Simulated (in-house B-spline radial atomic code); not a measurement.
# No⁹⁹⁺: excited configurations

Wanted: excitation energies of No⁹⁹⁺ as differences of total energies (ΔSCF).

The numbers are computed with in-house B-spline radial atomic code version 1 (Dirac-Hartree-Fock, average of configuration, Fermi nucleus, basis-set limit), except any that are marked as measured or tabulated.

## (1) The system

- element: nobelium (Z = 102)
- charge: +99
- electrons: 3
- configuration: [He] 2s1
- Hamiltonian: Dirac-Coulomb
- nucleus: Fermi, rms radius 5.899 fm

Outer shells as boxes (Hund's rule):

[He] 2s1
```
[He] core
2s [↑ ]
```

The boxes draw the filling by Hund's rule, which heavy ions in jj coupling don't follow; these runs average over all states of the configuration.

Input settings:

```ini
Z = 102
electrons = 3.0
configuration = [He] 2s1
hamiltonian = dirac
method = hf
spin_polarised = False
nucleus = fermi
rms_radius = 5.8989240695087215
mass_number = 259
atomic_mass = 259.100998364
speed_of_light = 137.035999084
```

This reference run was done before. Its total energy is -13921.863189 hartree, and its levels are (the highest eight at most):

| orbital | occupation | energy (eV) | <r> (bohr) |
| --- | --- | --- | --- |
| 1s1/2 | 2 | -166159.7 | 0.01157 |
| 2s1/2 | 1 | -42740.2 | 0.04610 |

## (2) Run with [He] 6s1

The settings differ from step 1 so:

```diff
@@ -2,3 +2,3 @@
 electrons = 3.0
-configuration = [He] 2s1
+configuration = [He] 6s1
 hamiltonian = dirac
```

Results of the run (chosen fields of its result record, rounded):

```text
{
  "status": "converged",
  "iterations": 6,
  "energy [hartree]": {"total": -12504.772584, "kinetic": 18326.305696, "nuclear": -30920.9877194, "coulomb": 173.862406742, "exact_exchange": -83.9529673532},
  "breit [hartree]": {"gaunt": 17.44189, "retardation": -0.008990463, "frequency_dependence": 0.00159657},
  "qed [hartree]": {"self_energy": 40.14189, "uehling": -12.56641, "wichmann_kroll": 0.7429508},
  "recoil [hartree]": 0.02647565,
  "total_with_corrections [hartree]": -12458.9931873,
  "orbitals [hartree, bohr; first row names the columns]": [
    ["name", "occ", "eps", "<r>"],
    ["1s1/2", 2.0, -6130.6405, 0.01156],
    ["6s1/2", 1.0, -153.5821, 0.48638]
  ],
  "sum_r [bohr^k]": {"-1": 303.4226, "1": 0.5095006, "2": 0.2657033},
  "energy_minus_base [hartree]": 1417.09061,
  "energy_minus_base_with_corrections [hartree]": 1412.63125
}
```

Run time: 0.09 s. Hardware: 1 thread, shared host.

energy_minus_base is the energy less that of the reference run.

## (3) [He] 3s1

The settings differ from step 2 so:

```diff
@@ -2,3 +2,3 @@
 electrons = 3.0
-configuration = [He] 6s1
+configuration = [He] 3s1
 hamiltonian = dirac
```

Results of the run:

```text
{
  "status": "converged",
  "iterations": 6,
  "energy [hartree]": {"total": -13015.2946427, "kinetic": 19099.1956061, "nuclear": -32223.4973103, "coulomb": 193.933299405, "exact_exchange": -84.9262379604},
  "breit [hartree]": {"gaunt": 17.95554, "retardation": -0.07900091, "frequency_dependence": 0.01293078},
  "qed [hartree]": {"self_energy": 41.11924, "uehling": -12.86686, "wichmann_kroll": 0.7593888},
  "recoil [hartree]": 0.02755655,
  "total_with_corrections [hartree]": -12968.3658419,
  "orbitals [hartree, bohr; first row names the columns]": [
    ["name", "occ", "eps", "<r>"],
    ["1s1/2", 2.0, -6121.0917, 0.011561],
    ["3s1/2", 1.0, -664.10424, 0.11109]
  ],
  "sum_r [bohr^k]": {"-1": 316.1996, "1": 0.1342141, "2": 0.01464886},
  "energy_minus_base [hartree]": 906.568546,
  "energy_minus_base_with_corrections [hartree]": 903.258599
}
```

It took 0.12 s on 1 thread, shared host.

Radial density 4πr²n(r) and radial functions P(r) = rR(r):

| r (bohr) | 4πr²n | 1s1/2 | 3s1/2 |
| --- | --- | --- | --- |
| 0.000839 | 26.80 | 3.3116 | 0.7940 |
| 0.00116 | 39.07 | 3.9934 | 0.9457 |
| 0.00160 | 55.24 | 4.7459 | 1.1033 |
| 0.00221 | 75.44 | 5.5458 | 1.2532 |
| 0.00306 | 98.27 | 6.3329 | 1.3672 |
| 0.00422 | 119.4 | 6.9873 | 1.3984 |
| 0.00583 | 132.4 | 7.3731 | 1.2842 |
| 0.00805 | 129.4 | 7.3106 | 0.9489 |
| 0.0111 | 106.7 | 6.6577 | 0.3350 |
| 0.0154 | 69.38 | 5.3640 | -0.5597 |
| 0.0212 | 34.90 | 3.6933 | -1.5002 |
| 0.0293 | 14.05 | 2.0199 | -2.0638 |
| 0.0405 | 4.375 | 0.8072 | -1.6216 |
| 0.0560 | 0.2973 | 0.2087 | 0.1055 |
| 0.0773 | 5.444 | 0.0299 | 2.3267 |
| 0.107 | 11.44 | 0.0018 | 3.3801 |
| 0.148 | 6.056 | 0.0000 | 2.4543 |
| 0.204 | 0.8400 | 0.0000 | 0.9125 |
| 0.281 | 0.02249 | 0.0000 | 0.1491 |
| 0.389 | 6.124e-05 | 0.0000 | 0.0078 |

On the record's full grid the radial density has clear maxima near r = 0.0069, 0.11 bohr.

## (4) [He] 6p1

The settings differ from step 3 so:

```diff
@@ -2,3 +2,3 @@
 electrons = 3.0
-configuration = [He] 3s1
+configuration = [He] 6p1
 hamiltonian = dirac
```

Results of the run:

```text
{
  "status": "converged",
  "iterations": 6,
  "energy [hartree]": {"total": -12498.2339089, "kinetic": 18301.4036245, "nuclear": -30889.5523116, "coulomb": 173.801236997, "exact_exchange": -83.8864587859},
  "breit [hartree]": {"gaunt": 17.45918, "retardation": -0.01730868, "frequency_dependence": -0.007065938},
  "qed [hartree]": {"self_energy": 40.04099, "uehling": -12.53097, "wichmann_kroll": 0.7411038},
  "recoil [hartree]": 0.02638824,
  "total_with_corrections [hartree]": -12452.5215867,
  "orbitals [hartree, bohr; first row names the columns]": [
    ["name", "occ", "eps", "<r>"],
    ["1s1/2", 2.0, -6130.6379, 0.01156],
    ["6p1/2", 0.33333, -153.24948, 0.47742],
    ["6p3/2", 0.66667, -143.94039, 0.50919]
  ],
  "sum_r [bohr^k]": {"-1": 303.1136, "1": 0.5217228, "2": 0.2804085},
  "energy_minus_base [hartree]": 1423.62928,
  "energy_minus_base_with_corrections [hartree]": 1419.10285
}
```

Wall time 0.2 s (1 thread, shared host).

## (5) [He] 2p1

The settings differ from step 4 so:

```diff
@@ -2,3 +2,3 @@
 electrons = 3.0
-configuration = [He] 6p1
+configuration = [He] 2p1
 hamiltonian = dirac
```

Results of the run:

```text
{
  "status": "converged",
  "iterations": 6,
  "energy [hartree]": {"total": -13735.5166751, "kinetic": 19886.8619725, "nuclear": -33763.7620517, "coulomb": 226.680987009, "exact_exchange": -85.2975828722},
  "breit [hartree]": {"gaunt": 20.01011, "retardation": -0.5066984, "frequency_dependence": -0.2457583},
  "qed [hartree]": {"self_energy": 40.58449, "uehling": -12.61108, "wichmann_kroll": 0.7472329},
  "recoil [hartree]": 0.02642147,
  "total_with_corrections [hartree]": -13687.5119466,
  "orbitals [hartree, bohr; first row names the columns]": [
    ["name", "occ", "eps", "<r>"],
    ["1s1/2", 2.0, -6104.9022, 0.011567],
    ["2p1/2", 0.33333, -1558.6085, 0.03641],
    ["2p3/2", 0.66667, -1297.1891, 0.047113]
  ],
  "sum_r [bohr^k]": {"-1": 331.2932, "1": 0.06667871, "2": 0.002742423},
  "energy_minus_base [hartree]": 186.346514,
  "energy_minus_base_with_corrections [hartree]": 184.112494
}
```

Wall time 0.25 s (1 thread, shared host).

## (6) Configuration [He] 5f1

The settings differ from step 5 so:

```diff
@@ -2,3 +2,3 @@
 electrons = 3.0
-configuration = [He] 2p1
+configuration = [He] 5f1
 hamiltonian = dirac
```

Results of the run:

```text
{
  "status": "converged",
  "iterations": 6,
  "energy [hartree]": {"total": -12554.1583822, "kinetic": 18343.5267586, "nuclear": -30989.7627658, "coulomb": 175.91483004, "exact_exchange": -83.8372050243},
  "breit [hartree]": {"gaunt": 17.37831, "retardation": -1.660137e-05, "frequency_dependence": 2.517541e-05},
  "qed [hartree]": {"self_energy": 40.01637, "uehling": -12.52728, "wichmann_kroll": 0.7408269},
  "recoil [hartree]": 0.02658021,
  "total_with_corrections [hartree]": -12508.5235622,
  "orbitals [hartree, bohr; first row names the columns]": [
    ["name", "occ", "eps", "<r>"],
    ["1s1/2", 2.0, -6129.5564, 0.01156],
    ["5f5/2", 0.42857, -204.03414, 0.30607],
    ["5f7/2", 0.57143, -202.16821, 0.30983]
  ],
  "sum_r [bohr^k]": {"-1": 304.096, "1": 0.331337, "2": 0.1084264},
  "energy_minus_base [hartree]": 1367.70481,
  "energy_minus_base_with_corrections [hartree]": 1363.10088
}
```

It took 0.18 s on 1 thread, shared host.

## (7) All configurations in order

| net move | configuration | energy above the reference (eV) | with Breit, QED, recoil (eV) | largest <r> (bohr) |
| --- | --- | --- | --- | --- |
| 2s → 2p | [He] 2p1 | 5070.75 | 5009.96 | 0.0471 |
| 2s → 3s | [He] 3s1 | 24669.0 | 24578.9 | 0.111 |
| 2s → 5f | [He] 5f1 | 37217.1 | 37091.9 | 0.310 |
| 2s → 6s | [He] 6s1 | 38561.0 | 38439.7 | 0.486 |
| 2s → 6p | [He] 6p1 | 38738.9 | 38615.8 | 0.509 |

Quantum defects of the promoted electron, δ = n − ζ/√(−2ε) with ζ = 100 and ε its orbital energy in hartree:

| promotion | δ |
| --- | --- |
| 2s → 3s | 0.256 |
| 2s → 5f | 0.037 |
| 2s → 6s | 0.294 |
| 2s → 6p | 0.169 |

What this shows: At the bottom stands 2s → 2p (5070.75 eV), at the top 2s → 6p (38738.9 eV). Of those tabulated, the defect is largest for 6s (0.29) and least for 5f (0.04); at this charge much of the defect is relativistic. These are averages over configurations, without correlation, not spectroscopic levels.
